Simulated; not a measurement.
# B₂Cl₆: one molecule under many settings

Aim: run B₂Cl₆ under a spread of inputs, and see what each costs and gives.

Program: an electronic-structure code, Gaussian basis. Level of theory: the settings change from run to run. These are calculated values, not measurements.

## (1) The geometry

The geometry comes from an earlier relaxation with PBE0-D4 in a triple-zeta def2 set; it is a stationary point, not always the lowest conformer.

8 atoms, charge 0, spin multiplicity 1.

Atoms are counted from 1 here; the program's logs count them from 0.

Bond lengths: Cl1–B2 1.765 Å, B2–Cl3 1.765 Å, B2–Cl4 1.974 Å, B2–Cl8 1.975 Å, Cl4–B5 1.975 Å, B5–Cl6 1.765 Å, B5–Cl7 1.765 Å, B5–Cl8 1.975 Å. Angles: Cl1–B2–Cl3 118.7°, Cl1–B2–Cl4 110.6°, Cl1–B2–Cl8 110.6°, Cl3–B2–Cl4 110.6°, Cl3–B2–Cl8 110.6°, Cl4–B2–Cl8 92.8°, B2–Cl4–B5 87.2°, Cl4–B5–Cl6 110.6°, Cl4–B5–Cl7 110.6°, Cl4–B5–Cl8 92.8°, Cl6–B5–Cl7 118.7°, Cl6–B5–Cl8 110.6°, Cl7–B5–Cl8 110.6°, B2–Cl8–B5 87.2°.

## (2) HSE06/def2-TZVPP

Set apart from the defaults: a grid of angular degree 11, D3(BJ) with three-body dispersion.

Contents of in.yaml:

```yaml
crystal:
  periodic: [false, false, false]
  atoms:
    - {symbol: Cl, position_ang: [1.699840, -0.926433, 1.921979]}
    - {symbol: B, position_ang: [0.643267, -1.082804, 0.517267]}
    - {symbol: Cl, position_ang: [0.432580, -2.676302, -0.210932]}
    - {symbol: Cl, position_ang: [1.115295, 0.252361, -0.858637]}
    - {symbol: B, position_ang: [-0.642801, 1.083543, -0.516473]}
    - {symbol: Cl, position_ang: [-0.443620, 2.684262, 0.198977]}
    - {symbol: Cl, position_ang: [-1.695680, 0.908724, -1.921734]}
    - {symbol: Cl, position_ang: [-1.108879, -0.243361, 0.869544]}
basis:
  gaussian: {orbitals: def2-TZVPP, final_grid: {core_spheres: 5, valence_spheres: 4, degree: 11}}
hamiltonian: {xc: {name: HSE06}, dispersion: d3bjatm}
```

Started as:

```console
dft run in.yaml --threads 4 --pin off --events-out ev --progress --plain --max-ram 11315MiB
```

What it wrote:

```text
Functional definition: HSE06
  name "HSE06"
  cite "Heyd, Scuseria & Ernzerhof, J. Chem. Phys. 118, 8207 (2003) doi:10.1063/1.1564060"
  cite "Krukau, Vydrov, Izmaylov & Scuseria, J. Chem. Phys. 125, 224106 (2006) doi:10.1063/1.2404663"
  cite "Heyd & Scuseria, J. Chem. Phys. 120, 7274 (2004) doi:10.1063/1.1668634"
  cite "Ernzerhof & Perdew, J. Chem. Phys. 109, 3313 (1998) doi:10.1063/1.476928"
  cite "Perdew, Burke & Ernzerhof, Phys. Rev. Lett. 77, 3865 (1996) doi:10.1103/PhysRevLett.77.3865"
  parent pbe
  parameter a = 0.25
  parameter omega = 0.11/bohr
  # The whole range is PBE's own exchange, as in plane waves. The composition of these papers is wPBEh.
  exchange = pbe_x - a*pbe_x_sr(omega) + a*exact_x_sr(omega)
  correlation = pbe_c
2288 factors; their error is unknown
98 factors; integrals over basis functions are off by at most 2.8e-7 eV
mean field evaluation 1: about -76468.0254 eV, gradient 2.2e1 eV
mean field evaluation 2: about -76467.7097 eV, gradient 2.6e1 eV
mean field evaluation 4: about -76469.1406 eV, gradient 1.6e0 eV
mean field evaluation 8: about -76469.3587 eV, gradient 4.4e-2 eV
mean field evaluation 16: about -76469.3587 eV, gradient 6.9e-5 eV
mean field -76469.35869265 eV, -2810.1970991620 hartree, gradient 6.9e-5 eV, S^2 0.000000; 0 other end points of the search recorded, 0 dependent functions left out
reference -76469.35875140 eV, -2810.1971013210 hartree; 56, 56 occupied and 258, 258 virtual orbitals, 2288 factors
Total energy: -76469.71735539 eV, -2810.2102797747 hartree
```

It took 7 s on 4 threads of Arm Neoverse V2, shared host; peak memory 1.3 GiB.

## (3) r2SCAN0/def2-mTZVP

Options: finite nuclei.

Changes to in.yaml since step 2:

```diff
@@ -12,3 +12,3 @@
 basis:
-  gaussian: {orbitals: def2-TZVPP, final_grid: {core_spheres: 5, valence_spheres: 4, degree: 11}}
-hamiltonian: {xc: {name: HSE06}, dispersion: d3bjatm}
+  gaussian: {orbitals: def2-mTZVP, nuclear_model: gaussian}
+hamiltonian: {xc: {name: r2SCAN0}}
```

The command is unchanged.

What it wrote, cut to the lines that bear on the results:

```text
Functional definition: r2SCAN0
  name "r2SCAN0"
  cite "Bursch, Neugebauer, Ehlert & Grimme, J. Chem. Phys. 156, 134105 (2022) doi:10.1063/5.0086040"
  cite "Furness, Kaplan, Ning, Perdew & Sun, J. Phys. Chem. Lett. 11, 8208 (2020) doi:10.1021/acs.jpclett.0c02405"
  cite "Furness, Kaplan, Ning, Perdew & Sun, J. Phys. Chem. Lett. 11, 9248 (2020) doi:10.1021/acs.jpclett.0c03077"
  parent r2scan
[...]
1464 factors; integrals over basis functions are off by at most 8.1e-4 eV
[...]
mean field -76489.69581865 eV, -2810.9444747575 hartree, gradient 1.8e-5 eV, S^2 0.000000; 0 other end points of the search recorded, 0 dependent functions left out
reference -76489.69582804 eV, -2810.9444751024 hartree; 56, 56 occupied and 114, 114 virtual orbitals, 1464 factors
Total energy: -76489.69582804 eV, -2810.9444751024 hartree
```

Run time: 6.5 s. Hardware: 4 threads of Arm Neoverse V2, shared host; peak memory 0.55 GiB.

## (4) B97M-V/def2-mTZVP

Set apart from the defaults: coordinates scaled by 1.25, the search for lower states set to off.

Contents of in.yaml:

```yaml
crystal:
  periodic: [false, false, false]
  atoms:
    - {symbol: Cl, position_ang: [2.124799, -1.158041, 2.402474]}
    - {symbol: B, position_ang: [0.804083, -1.353506, 0.646584]}
    - {symbol: Cl, position_ang: [0.540725, -3.345377, -0.263665]}
    - {symbol: Cl, position_ang: [1.394118, 0.315451, -1.073297]}
    - {symbol: B, position_ang: [-0.803501, 1.354429, -0.645592]}
    - {symbol: Cl, position_ang: [-0.554526, 3.355328, 0.248721]}
    - {symbol: Cl, position_ang: [-2.119600, 1.135905, -2.402167]}
    - {symbol: Cl, position_ang: [-1.386099, -0.304201, 1.086930]}
basis:
  gaussian: {orbitals: def2-mTZVP}
hamiltonian: {xc: {name: B97M-V}}
scf: {lower_state_search: off}
output: {forces: true}
```

Same command.

What it wrote, cut to the lines that bear on the results:

```text
Functional definition: B97M-V
  name "B97M-V"
  cite "Mardirossian & Head-Gordon, J. Chem. Phys. 142, 074111 (2015) doi:10.1063/1.4907719"
  cite "Becke, J. Chem. Phys. 107, 8554 (1997) doi:10.1063/1.475007"
  cite "Vydrov & Van Voorhis, J. Chem. Phys. 133, 244103 (2010) doi:10.1063/1.3521275"
  # Of w^i u^j: cxij and so on, Table III.
[...]
  gx(w, u) = cx00 + cx01*u + cx02*u^2 + (cx10 + cx11*u)*w
  gss(w, u) = css00 + css02*u^2 + css10*w + (css32*w^3 + css42*w^4)*u^2
  gos(w, u) = cos00 + cos01*u + cos03*u^3 + cos10*w + cos32*w^3*u^2
[...]
      + integral(e_c_pw_mod_opposite_spin*gos(b97_w_opposite, b97_u_opposite)) + vv10(b, c)
[...]
1722 factors; their error is unknown
[...]
mean field -76468.81358829 eV, -2810.1770669462 hartree, gradient 6.7e-6 eV, S^2 0.000000; 0 other end points of the search recorded, 0 dependent functions left out
[...]
Total energy: -76468.81365819 eV, -2810.1770695150 hartree
Atom 0 at     2.124799    -1.158041     2.402474 Å, force    -2.613027    -0.288255    -3.445797 eV/Å
Atom 1 at     0.804083    -1.353506     0.646584 Å, force     0.801749    -1.361795     0.641382 eV/Å
Atom 2 at     0.540725    -3.345377    -0.263665 Å, force     0.456998     3.951212     1.721414 eV/Å
Atom 3 at     1.394118     0.315451    -1.073297 Å, force    -2.389821    -0.540345     1.841215 eV/Å
Atom 4 at    -0.803501     1.354429    -0.645592 Å, force    -0.808838     1.351518    -0.653500 eV/Å
Atom 5 at    -0.554526     3.355328     0.248721 Å, force    -0.428830    -3.968165    -1.689996 eV/Å
Atom 6 at    -2.119600     1.135905    -2.402167 Å, force     2.604697     0.333548     3.448094 eV/Å
Atom 7 at    -1.386099    -0.304201     1.086930 Å, force     2.377072     0.522281    -1.862812 eV/Å
Dipole moment:     0.000518     0.000993     0.000880 e Å
Checks for a lower state left out: stability, starts, cluster_reference, orbital_swaps, neighbouring_geometries, increment
```

It took 6.5 s on 4 threads of Arm Neoverse V2, shared host; peak memory 0.26 GiB.

Largest force 4.334 eV/Å, dipole 0.01 D.

## (5) r2SCAN0/cc-pVTZ-DK

Options: multiplicity 3, atoms shaken by 0.08 Å.

Contents of in.yaml:

```yaml
crystal:
  periodic: [false, false, false]
  atoms:
    - {symbol: Cl, position_ang: [1.797658, -0.918278, 1.997766]}
    - {symbol: B, position_ang: [0.683899, -0.939374, 0.435818]}
    - {symbol: Cl, position_ang: [0.507528, -2.785565, -0.277380]}
    - {symbol: Cl, position_ang: [1.232047, 0.167876, -0.869981]}
    - {symbol: B, position_ang: [-0.649919, 1.108146, -0.686459]}
    - {symbol: Cl, position_ang: [-0.344254, 2.752389, 0.241075]}
    - {symbol: Cl, position_ang: [-1.722366, 0.941154, -2.007979]}
    - {symbol: Cl, position_ang: [-1.066228, -0.336217, 0.756785]}
basis:
  gaussian: {orbitals: cc-pVTZ-DK}
magnetization: {spin_polarized: true, initial_magnetization: 2}
hamiltonian: {xc: {name: r2SCAN0}}
```

Launched as before.

What it wrote, cut to the lines that bear on the results:

```text
Functional definition: r2SCAN0
  name "r2SCAN0"
  cite "Bursch, Neugebauer, Ehlert & Grimme, J. Chem. Phys. 156, 134105 (2022) doi:10.1063/5.0086040"
  cite "Furness, Kaplan, Ning, Perdew & Sun, J. Phys. Chem. Lett. 11, 8208 (2020) doi:10.1021/acs.jpclett.0c02405"
  cite "Furness, Kaplan, Ning, Perdew & Sun, J. Phys. Chem. Lett. 11, 9248 (2020) doi:10.1021/acs.jpclett.0c03077"
  parent r2scan
[...]
2262 factors; their error is unknown
[...]
mean field -76716.70221380 eV, -2819.2868059088 hartree, gradient 5.0e-6 eV, S^2 2.011435; 10 other end points of the search recorded, 0 dependent functions left out
reference -76716.70222394 eV, -2819.2868062814 hartree; 57, 55 occupied and 207, 209 virtual orbitals, 2262 factors
Total energy: -76716.70222394 eV, -2819.2868062814 hartree
Relativity: scalar
```

It took 4.2 min on 4 threads of Arm Neoverse V2, shared host; peak memory 2.8 GiB.

⟨S²⟩ 2.011.

## (6) rPW86-PBE/STO-3G

Options: rVV10 dispersion.

Contents of in.yaml:

```yaml
crystal:
  periodic: [false, false, false]
  atoms:
    - {symbol: Cl, position_ang: [1.699840, -0.926433, 1.921979]}
    - {symbol: B, position_ang: [0.643267, -1.082804, 0.517267]}
    - {symbol: Cl, position_ang: [0.432580, -2.676302, -0.210932]}
    - {symbol: Cl, position_ang: [1.115295, 0.252361, -0.858637]}
    - {symbol: B, position_ang: [-0.642801, 1.083543, -0.516473]}
    - {symbol: Cl, position_ang: [-0.443620, 2.684262, 0.198977]}
    - {symbol: Cl, position_ang: [-1.695680, 0.908724, -1.921734]}
    - {symbol: Cl, position_ang: [-1.108879, -0.243361, 0.869544]}
basis:
  gaussian: {orbitals: STO-3G}
hamiltonian: {xc: {name: rPW86-PBE}, dispersion: rvv10}
```

Launched as before.

What it wrote:

```text
Functional definition: rPW86-PBE+rVV10
  name "rPW86-PBE+rVV10"
  cite "Murray, Lee & Langreth, J. Chem. Theory Comput. 5, 2754 (2009) doi:10.1021/ct900365q"
  cite "Perdew, Burke & Ernzerhof, Phys. Rev. Lett. 77, 3865 (1996) doi:10.1103/PhysRevLett.77.3865"
  cite "Vydrov & Van Voorhis, J. Chem. Phys. 133, 244103 (2010) doi:10.1063/1.3521275"
  cite "Sabatini, Gorni & de Gironcoli, Phys. Rev. B 87, 041108(R) (2013) doi:10.1103/PhysRevB.87.041108"
  parent "pbe"
  exchange = rpw86_x
  correlation = pbe_c + rvv10(6.3, 0.0093)
749 factors; integrals over basis functions are off by at most 1.6e-5 eV
mean field evaluation 1: about -75700.7130 eV, gradient 4.1e1 eV
mean field evaluation 2: about -75675.8622 eV, gradient 1.0e2 eV
mean field evaluation 4: about -75707.2213 eV, gradient 2.2e0 eV
mean field evaluation 8: about -75707.2276 eV, gradient 3.3e-2 eV
mean field -75707.22760703 eV, -2782.1892983564 hartree, gradient 1.9e-5 eV, S^2 0.000000; 0 other end points of the search recorded, 0 dependent functions left out
reference -75707.22767732 eV, -2782.1893009393 hartree; 56, 56 occupied and 8, 8 virtual orbitals, 749 factors
Total energy: -75707.22767732 eV, -2782.1893009393 hartree
```

Run time: 2.9 s. Hardware: 4 threads of Arm Neoverse V2, shared host.

(Continued in part 2 of 2.)
